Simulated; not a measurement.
# C10H18: a spread of methods and bases, part 2 of 2

Gaussian basis; the settings change from run to run. The steps go on from the part before.

## (9) SPW92/def2-TZVPD

Options: the search for lower states set to full.

The input, in.yaml:

```yaml
crystal:
  periodic: [false, false, false]
  atoms:
    - {symbol: C, position_ang: [-1.283464, -1.566931, -1.713377]}
    - {symbol: C, position_ang: [-0.444811, -2.010038, -0.523624]}
    - {symbol: C, position_ang: [-0.505746, -0.992604, 0.607450]}
    - {symbol: C, position_ang: [-0.110141, 0.423453, 0.168429]}
    - {symbol: C, position_ang: [-0.953806, 0.827010, -1.036781]}
    - {symbol: C, position_ang: [-0.879556, -0.175712, -2.179651]}
    - {symbol: C, position_ang: [-0.270445, 1.406196, 1.331572]}
    - {symbol: C, position_ang: [0.952292, 1.188514, 2.227816]}
    - {symbol: C, position_ang: [2.045365, 0.619796, 1.297037]}
    - {symbol: C, position_ang: [1.400191, 0.525895, -0.090396]}
    - {symbol: H, position_ang: [-1.195098, -2.286752, -2.532700]}
    - {symbol: H, position_ang: [-2.341572, -1.553291, -1.421533]}
    - {symbol: H, position_ang: [-0.782529, -2.986014, -0.161818]}
    - {symbol: H, position_ang: [0.594243, -2.147794, -0.844914]}
    - {symbol: H, position_ang: [0.122641, -1.320169, 1.441684]}
    - {symbol: H, position_ang: [-1.532639, -0.953894, 0.993171]}
    - {symbol: H, position_ang: [-0.641847, 1.820620, -1.377861]}
    - {symbol: H, position_ang: [-1.999740, 0.922514, -0.716285]}
    - {symbol: H, position_ang: [0.142681, -0.207116, -2.575175]}
    - {symbol: H, position_ang: [-1.519680, 0.149421, -3.005429]}
    - {symbol: H, position_ang: [-0.265251, 2.425668, 0.929224]}
    - {symbol: H, position_ang: [-1.219130, 1.274213, 1.859294]}
    - {symbol: H, position_ang: [0.723900, 0.481404, 3.028641]}
    - {symbol: H, position_ang: [1.265224, 2.114259, 2.714624]}
    - {symbol: H, position_ang: [2.940213, 1.245182, 1.280522]}
    - {symbol: H, position_ang: [2.366937, -0.366402, 1.640525]}
    - {symbol: H, position_ang: [1.592175, 1.442889, -0.658694]}
    - {symbol: H, position_ang: [1.799582, -0.300313, -0.681754]}
basis:
  gaussian: {orbitals: def2-TZVPD}
hamiltonian: {xc: {name: SPW92}}
scf: {lower_state_search: full}
output: {forces: true}
```

Run with:

```bash
> dft run in.yaml --threads 4 --pin off --events-out ev --progress --plain --max-ram 66560MiB --backend cuda --devices 0, --max-vram 37GiB
```

Output, cut to the lines that bear on the results:

```text
Functional definition: SPW92
  name "SPW92"
  cite "Dirac, Proc. Camb. Phil. Soc. 26, 376 (1930) doi:10.1017/S0305004100016108"
  cite "Slater, Phys. Rev. 81, 385 (1951) doi:10.1103/PhysRev.81.385"
  cite "Perdew & Wang, Phys. Rev. B 45, 13244 (1992) doi:10.1103/PhysRevB.45.13244"
[...]
2658 factors; their error is unknown
[...]
mean field -10568.01430936 eV, -388.3673626117 hartree, gradient 7.7e-5 eV, S^2 0.000000; 0 other end points of the search recorded, 0 dependent functions left out
[...]
reference -10568.01437339 eV, -388.3673649648 hartree; 39, 39 occupied and 493, 493 virtual orbitals, 2658 factors
Total energy: -10568.01437339 eV, -388.3673649648 hartree
Atom 0 at    -1.283464    -1.566931    -1.713377 Å, force     0.465057     0.335726     0.250557 eV/Å
Atom 1 at    -0.444811    -2.010038    -0.523624 Å, force    -0.348832     0.536651    -0.018801 eV/Å
[...]
Atom 18 at     0.142681    -0.207116    -2.575175 Å, force     0.334369    -0.014219    -0.093989 eV/Å
Atom 19 at    -1.519680     0.149421    -3.005429 Å, force    -0.178115     0.092007    -0.235314 eV/Å
Atom 20 at    -0.265251     2.425668     0.929224 Å, force     0.005304     0.297819    -0.163739 eV/Å
Atom 21 at    -1.219130     1.274213     1.859294 Å, force    -0.299115    -0.068013     0.143527 eV/Å
Atom 22 at     0.723900     0.481404     3.028641 Å, force    -0.072537    -0.221817     0.225497 eV/Å
Atom 23 at     1.265224     2.114259     2.714624 Å, force     0.085270     0.262777     0.137644 eV/Å
Atom 24 at     2.940213     1.245182     1.280522 Å, force     0.254410     0.174517    -0.009060 eV/Å
Atom 25 at     2.366937    -0.366402     1.640525 Å, force     0.079115    -0.297542     0.100132 eV/Å
Atom 26 at     1.592175     1.442889    -0.658694 Å, force     0.017013     0.290608    -0.179407 eV/Å
Atom 27 at     1.799582    -0.300313    -0.681754 Å, force     0.092825    -0.303143    -0.207413 eV/Å
Dipole moment:     0.001172    -0.016972    -0.011302 e Å
```

Run time: 4 s. Hardware: 1 × H100 (card shared with other runs) with 4 threads of AMD EPYC 7R13, shared host.

Largest force 0.643 eV/Å, dipole 0.10 D.

## (10) PBE0/def2-SVPD

Set apart from the defaults: D3(BJ) dispersion.

in.yaml, as its differences from that of step 9:

```diff
@@ -32,5 +32,3 @@
 basis:
-  gaussian: {orbitals: def2-TZVPD}
-hamiltonian: {xc: {name: SPW92}}
-scf: {lower_state_search: full}
-output: {forces: true}
+  gaussian: {orbitals: def2-SVPD}
+hamiltonian: {xc: {name: PBE0}, dispersion: d3bj}
```

Same command.

Output:

```text
Functional definition: PBE0
  name "PBE0"
  cite "Adamo & Barone, J. Chem. Phys. 110, 6158 (1999) doi:10.1063/1.478522"
  cite "Perdew, Burke & Ernzerhof, Phys. Rev. Lett. 77, 3865 (1996) doi:10.1103/PhysRevLett.77.3865"
  parent pbe
  parameter a = 0.25
  parameter kappa = 0.804
  parameter beta = 0.06672455060314922
  exchange = (1 - a)*pbe_x(kappa = kappa, mu = beta*pi^2/3) + a*exact_x
  correlation = pbe_c(beta = beta)
2842 factors; their error is unknown
mean field evaluation 1: about -10630.2911 eV, gradient 7.6e1 eV
mean field evaluation 2: about -10619.0842 eV, gradient 1.0e2 eV
mean field evaluation 4: about -10644.9520 eV, gradient 4.4e0 eV
mean field evaluation 8: about -10645.0028 eV, gradient 7.8e-2 eV
mean field evaluation 16: about -10644.8954 eV, gradient 1.5e-4 eV
mean field -10644.89536594 eV, -391.1926893291 hartree, gradient 4.1e-5 eV, S^2 0.000000; 0 other end points of the search recorded, 0 dependent functions left out
reference -10644.89541435 eV, -391.1926911083 hartree; 39, 39 occupied and 305, 305 virtual orbitals, 2842 factors
Total energy: -10645.62682563 eV, -391.2195699768 hartree
```

Run time: 4.1 s. Hardware: 1 × H100 (card shared with other runs) with 4 threads of AMD EPYC 7R13, shared host.

## (11) The runs in one table

```
                 level  charge  multiplicity               geometry  functions  energy (eV)   time
         LC-wPBE/6-31G       0             1                relaxed        126   -10655.885   11 s
         BHLYP/pcseg-2       0             1                relaxed        552   -10662.416    9 s
          RPBE/cc-pVTZ       0             1                relaxed        552   -10671.873   10 s
   r2SCAN0/def2-mTZVPP       0             3                relaxed        280   -10651.397   18 s
B2GP-PLYP/x2c-TZVPPall       0             1  relaxed, point charge        562   -10661.440   18 s
        BLYP/def2-SVPD       0             3                relaxed        344   -10643.517   18 s
    r2SCAN50/def2-TZVP       0             1                 shaken        418   -10635.765    6 s
      SPW92/def2-TZVPD       0             1                relaxed        532   -10568.014    4 s
        PBE0/def2-SVPD       0             1                relaxed        344   -10645.627  4.1 s
```

## (12) What came out

What follows sums up all 2 parts.

| quantity | value |
| --- | --- |
| runs | 9 |
| quickest | SPW92/def2-TZVPD, 4 s |
| slowest | r2SCAN0/def2-mTZVPP, 18 s |
| spread of total energies, same state and geometry | 103.9 eV |
| dipole, same state and geometry | 0.05 to 0.10 D |

r2SCAN0/def2-mTZVPP took 5 times as long as SPW92/def2-TZVPD. The jobs differ in tasks and options as well as level. Total energies at one charge and spin differ by 104 eV between levels, so only differences within one level mean anything. At the PBE0-D4/def2-TZVP geometry and in the same state, the sound runs without point charges leave forces up to 0.64 eV/Å (SPW92/def2-TZVPD).
